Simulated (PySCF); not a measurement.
# Se³⁺, Se: ionisation energies and excitation energies in x2c-TZVPPall, part 2 of 3

Wanted: the ionisation energy and excitation energy of selenium, up a ladder of methods.

PySCF 2.14.0; x2c-TZVPPall, the spin-free X2C one-electron Hamiltonian (Gaussian nucleus). The scripts are equivalent inputs of a driver's runs.

## 4. Se [Ar] 3d10 4s1 4p5, method by method

#### UHF

The input, input.py:

```python
from pyscf import gto, scf, dft, mp, cc
import basis_set_exchange as bse
mol = gto.M(atom="Se 0 0 0", charge=0, spin=2, symmetry="D2h",
            basis=gto.basis.parse(bse.get_basis("x2c-TZVPPall", elements=["Se"], fmt="nwchem")),
            nucmod="G")
mf = scf.UHF(mol).sfx2c1e()
mf.irrep_nelec = {'Ag': (6, 5), 'B1g': (1, 1), 'B2g': (1, 1), 'B3g': (1, 1), 'B1u': (3, 3), 'B2u': (3, 3), 'B3u': (3, 2)}
mf.kernel()
```

Output:

```text
damping factor = 0
level_shift factor = 0
DIIS = <class 'pyscf.scf.diis.CDIIS'>
diis_start_cycle = 1
diis_space = 10
diis_damp = 0
SCF conv_tol = 1e-09
SCF conv_tol_grad = None
number electrons alpha = 18  beta = 16
cycle= 1 E= -2427.63459360362  delta_E= -0.00257  |g|= 0.0155  |ddm|= 0.0409
cycle= 2 E= -2427.63476579887  delta_E= -0.000172  |g|= 0.00492  |ddm|= 0.0111
cycle= 3 E= -2427.63478656506  delta_E= -2.08e-05  |g|= 0.000583  |ddm|= 0.006
cycle= 4 E= -2427.63478697974  delta_E= -4.15e-07  |g|= 0.000252  |ddm|= 0.0013
cycle= 5 E= -2427.63478703766  delta_E= -5.79e-08  |g|= 9.53e-05  |ddm|= 0.00045
cycle= 6 E= -2427.6347870551  delta_E= -1.74e-08  |g|= 1.53e-05  |ddm|= 0.000381
cycle= 7 E= -2427.6347870555  delta_E= -4e-10  |g|= 2.18e-06  |ddm|= 5.74e-05
converged SCF energy = -2427.6347870555  <S^2> = 2.0344877  2S+1 = 3.0229044
```

It used 2.6 s of CPU time after the integrals (shared host).

Orbital energies by shell (radii are means over both spins):

```tsv
shell	electrons	mean orbital energy (eV)	spread (eV)	rms radius (bohr)
1s α	1	-12739.3	0	0.0508
1s β	1	-12739.0	0	0.0508
2s α	1	-1698.4	0	0.212
2s β	1	-1698.0	0	0.212
2p α	3	-1489.2	0.141	0.189
2p β	3	-1489.0	0.073	0.189
3s α	1	-253.02	0	0.613
3s β	1	-252.02	0	0.613
3p α	3	-185.29	0.440	0.635
3p β	3	-184.63	0.072	0.635
3d α	5	-72.775	0.424	0.695
3d β	5	-72.397	0.231	0.695
4s α	1	-27.738	0	1.93
4p α	3	-12.736	1.526	2.47
4p β	2	-8.426	0	2.47
```

⟨S²⟩ = 2.034, ⟨L²⟩ = 2.01.

Spin-orbit constants on these orbitals (cm⁻¹; bare nucleus, screened nucleus, mean field): 4p 2215, 2085, 2001. To first order in LS coupling the lowest level has J = 2 and lies 0.124 eV below the centre of the term.

#### LDA

input.py differs from the last one in:

```diff
@@ -5,3 +5,3 @@
             nucmod="G")
-mf = scf.UHF(mol).sfx2c1e()
+mf = dft.UKS(mol, xc="LDA,VWN").sfx2c1e()
 mf.irrep_nelec = {'Ag': (6, 5), 'B1g': (1, 1), 'B2g': (1, 1), 'B3g': (1, 1), 'B1u': (3, 3), 'B2u': (3, 3), 'B3u': (3, 2)}
```

Output:

```text
damping factor = 0
level_shift factor = 0
DIIS = <class 'pyscf.scf.diis.CDIIS'>
diis_start_cycle = 1
diis_space = 10
diis_damp = 0
SCF conv_tol = 1e-09
SCF conv_tol_grad = None
number electrons alpha = 18  beta = 16
XC functionals = LDA,VWN
    P. A. M. Dirac.,  Math. Proc. Cambridge Philos. Soc. 26, 376 (1930)
    F. Bloch.,  Z. Phys. 57, 545 (1929)
    S. H. Vosko, L. Wilk, and M. Nusair.,  Can. J. Phys. 58, 1200 (1980)
cycle= 1 E= -2425.82181689846  delta_E= -0.0199  |g|= 0.174  |ddm|= 0.259
cycle= 2 E= -2425.82327266638  delta_E= -0.00146  |g|= 0.142  |ddm|= 0.126
cycle= 3 E= -2425.82545190505  delta_E= -0.00218  |g|= 0.0115  |ddm|= 0.0494
cycle= 4 E= -2425.82550607312  delta_E= -5.42e-05  |g|= 0.000607  |ddm|= 0.0143
cycle= 5 E= -2425.82550636188  delta_E= -2.89e-07  |g|= 4.61e-05  |ddm|= 0.00131
cycle= 6 E= -2425.82550636343  delta_E= -1.56e-09  |g|= 3.02e-06  |ddm|= 8.88e-05
cycle= 7 E= -2425.82550636343  delta_E= 4.55e-13  |g|= 5.58e-08  |ddm|= 1.68e-06
converged SCF energy = -2425.82550636343  <S^2> = 2.0038469  2S+1 = 3.0025635
```

CPU time 0.51 s on a shared host, the integrals not counted.

#### PBE

input.py differs from the last one in:

```diff
@@ -5,3 +5,3 @@
             nucmod="G")
-mf = dft.UKS(mol, xc="LDA,VWN").sfx2c1e()
+mf = dft.UKS(mol, xc="PBE").sfx2c1e()
 mf.irrep_nelec = {'Ag': (6, 5), 'B1g': (1, 1), 'B2g': (1, 1), 'B3g': (1, 1), 'B1u': (3, 3), 'B2u': (3, 3), 'B3u': (3, 2)}
```

Output:

```text
damping factor = 0
level_shift factor = 0
DIIS = <class 'pyscf.scf.diis.CDIIS'>
diis_start_cycle = 1
diis_space = 10
diis_damp = 0
SCF conv_tol = 1e-09
SCF conv_tol_grad = None
number electrons alpha = 18  beta = 16
XC functionals = PBE
    J. P. Perdew, K. Burke, and M. Ernzerhof.,  Phys. Rev. Lett. 77, 3865 (1996)
    J. P. Perdew, K. Burke, and M. Ernzerhof.,  Phys. Rev. Lett. 78, 1396 (1997)
    J. P. Perdew, K. Burke, and M. Ernzerhof.,  Phys. Rev. Lett. 77, 3865 (1996)
    J. P. Perdew, K. Burke, and M. Ernzerhof.,  Phys. Rev. Lett. 78, 1396 (1997)
cycle= 1 E= -2429.07815021951  delta_E= -0.0155  |g|= 0.139  |ddm|= 0.226
cycle= 2 E= -2429.0790773483  delta_E= -0.000927  |g|= 0.113  |ddm|= 0.101
cycle= 3 E= -2429.08049036096  delta_E= -0.00141  |g|= 0.00877  |ddm|= 0.0402
cycle= 4 E= -2429.08052207786  delta_E= -3.17e-05  |g|= 0.000817  |ddm|= 0.0114
cycle= 5 E= -2429.08052254782  delta_E= -4.7e-07  |g|= 3.87e-05  |ddm|= 0.00166
cycle= 6 E= -2429.08052254869  delta_E= -8.69e-10  |g|= 2.72e-06  |ddm|= 6.05e-05
converged SCF energy = -2429.08052254869  <S^2> = 2.0046901  2S+1 = 3.0031251
```

It used 0.81 s of CPU time after the integrals (shared host).

#### PBE0

input.py differs from the last one in:

```diff
@@ -5,3 +5,3 @@
             nucmod="G")
-mf = dft.UKS(mol, xc="PBE").sfx2c1e()
+mf = dft.UKS(mol, xc="PBE0").sfx2c1e()
 mf.irrep_nelec = {'Ag': (6, 5), 'B1g': (1, 1), 'B2g': (1, 1), 'B3g': (1, 1), 'B1u': (3, 3), 'B2u': (3, 3), 'B3u': (3, 2)}
```

Output:

```text
damping factor = 0
level_shift factor = 0
DIIS = <class 'pyscf.scf.diis.CDIIS'>
diis_start_cycle = 1
diis_space = 10
diis_damp = 0
SCF conv_tol = 1e-09
SCF conv_tol_grad = None
number electrons alpha = 18  beta = 16
XC functionals = PBE0
    C. Adamo and V. Barone.,  J. Chem. Phys. 110, 6158 (1999)
    M. Ernzerhof and G. E. Scuseria.,  J. Chem. Phys. 110, 5029 (1999)
cycle= 1 E= -2429.12042466794  delta_E= -0.0104  |g|= 0.0799  |ddm|= 0.167
cycle= 2 E= -2429.12102014132  delta_E= -0.000595  |g|= 0.0541  |ddm|= 0.0624
cycle= 3 E= -2429.12135108217  delta_E= -0.000331  |g|= 0.00493  |ddm|= 0.0207
cycle= 4 E= -2429.1213617739  delta_E= -1.07e-05  |g|= 0.00129  |ddm|= 0.00675
cycle= 5 E= -2429.12136292668  delta_E= -1.15e-06  |g|= 4.63e-05  |ddm|= 0.00278
cycle= 6 E= -2429.12136292902  delta_E= -2.34e-09  |g|= 3.91e-06  |ddm|= 0.00013
cycle= 7 E= -2429.12136292903  delta_E= -7.28e-12  |g|= 2.9e-07  |ddm|= 6.65e-06
converged SCF energy = -2429.12136292903  <S^2> = 2.0077442  2S+1 = 3.0051583
```

CPU time 0.97 s on a shared host, the integrals not counted.

#### r2SCAN

input.py differs from the last one in:

```diff
@@ -5,3 +5,3 @@
             nucmod="G")
-mf = dft.UKS(mol, xc="PBE0").sfx2c1e()
+mf = dft.UKS(mol, xc="R2SCAN").sfx2c1e()
 mf.irrep_nelec = {'Ag': (6, 5), 'B1g': (1, 1), 'B2g': (1, 1), 'B3g': (1, 1), 'B1u': (3, 3), 'B2u': (3, 3), 'B3u': (3, 2)}
```

Output:

```text
damping factor = 0
level_shift factor = 0
DIIS = <class 'pyscf.scf.diis.CDIIS'>
diis_start_cycle = 1
diis_space = 10
diis_damp = 0
SCF conv_tol = 1e-09
SCF conv_tol_grad = None
number electrons alpha = 18  beta = 16
XC functionals = R2SCAN
    J. W. Furness, A. D. Kaplan, J. Ning, J. P. Perdew, and J. Sun.,  J. Phys. Chem. Lett. 11, 8208-8215 (2020)
    J. W. Furness, A. D. Kaplan, J. Ning, J. P. Perdew, and J. Sun.,  J. Phys. Chem. Lett. 11, 9248-9248 (2020)
    J. W. Furness, A. D. Kaplan, J. Ning, J. P. Perdew, and J. Sun.,  J. Phys. Chem. Lett. 11, 8208-8215 (2020)
    J. W. Furness, A. D. Kaplan, J. Ning, J. P. Perdew, and J. Sun.,  J. Phys. Chem. Lett. 11, 9248-9248 (2020)
cycle= 1 E= -2429.39048463697  delta_E= -0.0114  |g|= 0.0887  |ddm|= 0.168
cycle= 2 E= -2429.39109610598  delta_E= -0.000611  |g|= 0.0657  |ddm|= 0.068
cycle= 3 E= -2429.39157988377  delta_E= -0.000484  |g|= 0.00621  |ddm|= 0.0241
cycle= 4 E= -2429.39159584058  delta_E= -1.6e-05  |g|= 0.00137  |ddm|= 0.00818
cycle= 5 E= -2429.39159761095  delta_E= -1.77e-06  |g|= 6.92e-05  |ddm|= 0.00386
cycle= 6 E= -2429.39159761983  delta_E= -8.88e-09  |g|= 8.48e-06  |ddm|= 0.000294
cycle= 7 E= -2429.39159761991  delta_E= -7.73e-11  |g|= 6.3e-07  |ddm|= 2.51e-05
converged SCF energy = -2429.39159761991  <S^2> = 2.0118754  2S+1 = 3.0079065
```

CPU time 1.8 s on a shared host, the integrals not counted.

#### MN15

input.py differs from the last one in:

```diff
@@ -5,3 +5,3 @@
             nucmod="G")
-mf = dft.UKS(mol, xc="R2SCAN").sfx2c1e()
+mf = dft.UKS(mol, xc="MN15").sfx2c1e()
 mf.irrep_nelec = {'Ag': (6, 5), 'B1g': (1, 1), 'B2g': (1, 1), 'B3g': (1, 1), 'B1u': (3, 3), 'B2u': (3, 3), 'B3u': (3, 2)}
```

Output:

```text
damping factor = 0
level_shift factor = 0
DIIS = <class 'pyscf.scf.diis.CDIIS'>
diis_start_cycle = 1
diis_space = 10
diis_damp = 0
SCF conv_tol = 1e-09
SCF conv_tol_grad = None
number electrons alpha = 18  beta = 16
XC functionals = MN15
    H. S. Yu, X. He, S. L. Li, and D. G. Truhlar.,  Chem. Sci. 7, 5032-5051 (2016)
    H. S. Yu, X. He, S. L. Li, and D. G. Truhlar.,  Chem. Sci. 7, 5032-5051 (2016)
cycle= 1 E= -2430.8994203921  delta_E= -0.0352  |g|= 0.219  |ddm|= 0.293
cycle= 2 E= -2430.90131335819  delta_E= -0.00189  |g|= 0.173  |ddm|= 0.141
cycle= 3 E= -2430.904688639  delta_E= -0.00338  |g|= 0.00865  |ddm|= 0.0648
cycle= 4 E= -2430.90471586544  delta_E= -2.72e-05  |g|= 0.00138  |ddm|= 0.00971
cycle= 5 E= -2430.90471714666  delta_E= -1.28e-06  |g|= 8.89e-05  |ddm|= 0.00255
cycle= 6 E= -2430.90471715616  delta_E= -9.5e-09  |g|= 7.43e-06  |ddm|= 0.000248
cycle= 7 E= -2430.9047171562  delta_E= -3.91e-11  |g|= 6.59e-07  |ddm|= 1.39e-05
converged SCF energy = -2430.9047171562  <S^2> = 2.0058912  2S+1 = 3.0039249
```

It used 1.8 s of CPU time after the integrals (shared host).

#### PW91

input.py differs from the last one in:

```diff
@@ -5,3 +5,3 @@
             nucmod="G")
-mf = dft.UKS(mol, xc="MN15").sfx2c1e()
+mf = dft.UKS(mol, xc="PW91,PW91").sfx2c1e()
 mf.irrep_nelec = {'Ag': (6, 5), 'B1g': (1, 1), 'B2g': (1, 1), 'B3g': (1, 1), 'B1u': (3, 3), 'B2u': (3, 3), 'B3u': (3, 2)}
```

Output:

```text
damping factor = 0
level_shift factor = 0
DIIS = <class 'pyscf.scf.diis.CDIIS'>
diis_start_cycle = 1
diis_space = 10
diis_damp = 0
SCF conv_tol = 1e-09
SCF conv_tol_grad = None
number electrons alpha = 18  beta = 16
XC functionals = PW91,PW91
    J. P. Perdew. In P. Ziesche and H. Eschrig, editors, Proceedings of the 75. WE-Heraeus-Seminar and 21st Annual International Symposium on Electronic Structure of Solids, 11. Berlin, 1991. Akademie Verlag.
    J. P. Perdew, J. A. Chevary, S. H. Vosko, K. A. Jackson, M. R. Pederson, D. J. Singh, and C. Fiolhais.,  Phys. Rev. B 46, 6671 (1992)
    J. P. Perdew, J. A. Chevary, S. H. Vosko, K. A. Jackson, M. R. Pederson, D. J. Singh, and C. Fiolhais.,  Phys. Rev. B 48, 4978 (1993)
    J. P. Perdew. In P. Ziesche and H. Eschrig, editors, Proceedings of the 75. WE-Heraeus-Seminar and 21st Annual International Symposium on Electronic Structure of Solids, 11. Berlin, 1991. Akademie Verlag.
    J. P. Perdew, J. A. Chevary, S. H. Vosko, K. A. Jackson, M. R. Pederson, D. J. Singh, and C. Fiolhais.,  Phys. Rev. B 46, 6671 (1992)
    J. P. Perdew, J. A. Chevary, S. H. Vosko, K. A. Jackson, M. R. Pederson, D. J. Singh, and C. Fiolhais.,  Phys. Rev. B 48, 4978 (1993)
cycle= 1 E= -2429.59515866483  delta_E= -0.0161  |g|= 0.132  |ddm|= 0.234
cycle= 2 E= -2429.5961906318  delta_E= -0.00103  |g|= 0.105  |ddm|= 0.102
cycle= 3 E= -2429.59738396511  delta_E= -0.00119  |g|= 0.00874  |ddm|= 0.0371
cycle= 4 E= -2429.59741437622  delta_E= -3.04e-05  |g|= 0.000855  |ddm|= 0.0112
cycle= 5 E= -2429.59741487208  delta_E= -4.96e-07  |g|= 3.9e-05  |ddm|= 0.0017
cycle= 6 E= -2429.597414873  delta_E= -9.12e-10  |g|= 2.37e-06  |ddm|= 6.09e-05
converged SCF energy = -2429.597414873  <S^2> = 2.0045678  2S+1 = 3.0030437
```

It used 0.85 s of CPU time after the integrals (shared host).

#### wB97X

input.py differs from the last one in:

```diff
@@ -5,3 +5,3 @@
             nucmod="G")
-mf = dft.UKS(mol, xc="PW91,PW91").sfx2c1e()
+mf = dft.UKS(mol, xc="WB97X").sfx2c1e()
 mf.irrep_nelec = {'Ag': (6, 5), 'B1g': (1, 1), 'B2g': (1, 1), 'B3g': (1, 1), 'B1u': (3, 3), 'B2u': (3, 3), 'B3u': (3, 2)}
```

Output:

```text
damping factor = 0
level_shift factor = 0
DIIS = <class 'pyscf.scf.diis.CDIIS'>
diis_start_cycle = 1
diis_space = 10
diis_damp = 0
SCF conv_tol = 1e-09
SCF conv_tol_grad = None
number electrons alpha = 18  beta = 16
XC functionals = WB97X
    J.-D. Chai and M. Head-Gordon.,  J. Chem. Phys. 128, 084106 (2008)
cycle= 1 E= -2429.45158707983  delta_E= -0.0122  |g|= 0.0847  |ddm|= 0.143
cycle= 2 E= -2429.45230928597  delta_E= -0.000722  |g|= 0.056  |ddm|= 0.0642
cycle= 3 E= -2429.45269996064  delta_E= -0.000391  |g|= 0.00498  |ddm|= 0.0221
cycle= 4 E= -2429.45272009675  delta_E= -2.01e-05  |g|= 0.00113  |ddm|= 0.00942
cycle= 5 E= -2429.45272107461  delta_E= -9.78e-07  |g|= 9.22e-05  |ddm|= 0.00246
cycle= 6 E= -2429.4527210838  delta_E= -9.19e-09  |g|= 9.12e-06  |ddm|= 0.000252
cycle= 7 E= -2429.45272108386  delta_E= -5.96e-11  |g|= 6.42e-07  |ddm|= 2.25e-05
converged SCF energy = -2429.45272108386  <S^2> = 2.0075648  2S+1 = 3.0050389
```

It used 1.6 s of CPU time after the integrals (shared host).

#### M06-L

input.py differs from the last one in:

```diff
@@ -5,3 +5,3 @@
             nucmod="G")
-mf = dft.UKS(mol, xc="WB97X").sfx2c1e()
+mf = dft.UKS(mol, xc="M06L").sfx2c1e()
 mf.irrep_nelec = {'Ag': (6, 5), 'B1g': (1, 1), 'B2g': (1, 1), 'B3g': (1, 1), 'B1u': (3, 3), 'B2u': (3, 3), 'B3u': (3, 2)}
```

Output:

```text
damping factor = 0
level_shift factor = 0
DIIS = <class 'pyscf.scf.diis.CDIIS'>
diis_start_cycle = 1
diis_space = 10
diis_damp = 0
SCF conv_tol = 1e-09
SCF conv_tol_grad = None
number electrons alpha = 18  beta = 16
XC functionals = M06L
    Y. Zhao and D. G. Truhlar.,  J. Chem. Phys. 125, 194101 (2006)
    Y. Zhao and D. G. Truhlar.,  J. Chem. Phys. 125, 194101 (2006)
    Y. Zhao and D. G. Truhlar.,  Theor. Chem. Acc. 120, 215 (2008)
cycle= 1 E= -2429.31568918293  delta_E= -0.00896  |g|= 0.0422  |ddm|= 0.149
cycle= 2 E= -2429.31599373687  delta_E= -0.000305  |g|= 0.0258  |ddm|= 0.048
cycle= 3 E= -2429.31607092799  delta_E= -7.72e-05  |g|= 0.0035  |ddm|= 0.00986
cycle= 4 E= -2429.31607445433  delta_E= -3.53e-06  |g|= 0.00133  |ddm|= 0.00444
cycle= 5 E= -2429.31607517126  delta_E= -7.17e-07  |g|= 3.39e-05  |ddm|= 0.00177
cycle= 6 E= -2429.31607517198  delta_E= -7.19e-10  |g|= 4.73e-06  |ddm|= 7.04e-05
converged SCF energy = -2429.31607517198  <S^2> = 2.0117727  2S+1 = 3.0078382
```

It used 1.6 s of CPU time after the integrals (shared host).

## 5. Se [Ar] 3d10 4s1 4p5, continued

#### ROHF

Output:

```text
damping factor = 0
level_shift factor = 0
DIIS = <class 'pyscf.scf.diis.CDIIS'>
diis_start_cycle = 1
diis_space = 10
diis_damp = 0
SCF conv_tol = 1e-09
SCF conv_tol_grad = None
irrep_nelec {'Ag': (6, 5), 'B1g': (1, 1), 'B2g': (1, 1), 'B3g': (1, 1), 'Au': (0, 0), 'B1u': (3, 3), 'B2u': (3, 3), 'B3u': (3, 2)}
HOMO (B3u) = -0.22016372246736  LUMO (B3u) = 0.3633872690778
cycle= 1 E= -2427.62682792215  delta_E= 0.00796  |g|= 0.0197  |ddm|= 0.251
HOMO (B3u) = -0.22127271806118  LUMO (B3u) = 0.363111696708375
cycle= 2 E= -2427.62711689016  delta_E= -0.000289  |g|= 0.00499  |ddm|= 0.049
HOMO (B3u) = -0.218492026082919  LUMO (B3u) = 0.365236665569088
cycle= 3 E= -2427.62713248862  delta_E= -1.56e-05  |g|= 0.00244  |ddm|= 0.0114
HOMO (B3u) = -0.218647376801072  LUMO (B3u) = 0.365535734122881
cycle= 4 E= -2427.62713336458  delta_E= -8.76e-07  |g|= 0.000268  |ddm|= 0.00161
HOMO (B3u) = -0.218721501762219  LUMO (B3u) = 0.365647900464765
cycle= 5 E= -2427.62713341304  delta_E= -4.85e-08  |g|= 3.98e-05  |ddm|= 0.000508
HOMO (B3u) = -0.218703885528691  LUMO (B3u) = 0.365656155405697
cycle= 6 E= -2427.6271334136  delta_E= -5.59e-10  |g|= 6.11e-06  |ddm|= 4.56e-05
converged SCF energy = -2427.6271334136
```

CPU time 0.08 s on a shared host, the integrals not counted.

Restricted open-shell Hartree-Fock on the same occupation, started from the unrestricted density.

#### MP2 (valence)

input.py: that of step 4 with these lines changed.

```diff
@@ -5,4 +5,5 @@
             nucmod="G")
-mf = dft.UKS(mol, xc="M06L").sfx2c1e()
+mf = scf.UHF(mol).sfx2c1e()
 mf.irrep_nelec = {'Ag': (6, 5), 'B1g': (1, 1), 'B2g': (1, 1), 'B3g': (1, 1), 'B1u': (3, 3), 'B2u': (3, 3), 'B3u': (3, 2)}
 mf.kernel()
+mp.UMP2(mf, frozen=14).kernel()
```

The driver printed no log here.

CPU time 0.05 s on a shared host, the integrals not counted.

With 6 electrons correlated, the MP2 correlation energy is -0.13238 hartree (-0.02558 same spin, -0.10680 opposite spin); the SCS form gives -0.13668. Largest pairs of shells: 4p-4p -0.1165, 4s-4p -0.0159, 4s-4s 0.0000.

#### MP2 (valence and next inner shell)

input.py differs from the last one in:

```diff
@@ -8,2 +8,2 @@
 mf.kernel()
-mp.UMP2(mf, frozen=14).kernel()
+mp.UMP2(mf, frozen=5).kernel()
```

No log was kept for this step.

It used 0.12 s of CPU time after the integrals (shared host).

With 24 electrons correlated, the MP2 correlation energy is -0.32465 hartree (-0.09563 same spin, -0.22902 opposite spin); the SCS form gives -0.30670. Largest pairs of shells: 4p-4p -0.1165, 3d-3d -0.0885, 3p-3d -0.0394, 3d-4p -0.0223, 3s-3d -0.0187.

Radial density 4πr²ρ of Se at UHF:

```tsv
r (bohr)	density	spin density
0.000664	0.257	0.000
0.00112	0.634	0.000
0.00188	1.56	0.001
0.00316	3.72	0.003
0.00532	8.38	0.006
0.00894	17.2	0.012
0.0150	30.3	0.020
0.0253	41.2	0.024
0.0426	39.1	0.021
0.0716	34.7	0.048
0.120	48.1	0.099
0.203	38.1	-0.013
0.341	27.5	0.147
0.573	30.0	0.087
0.964	8.51	0.393
1.62	3.59	1.446
2.73	1.69	0.416
4.59	0.181	-0.027
7.71	0.000579	0.000
```

(Part 2 of 3 ends here.)
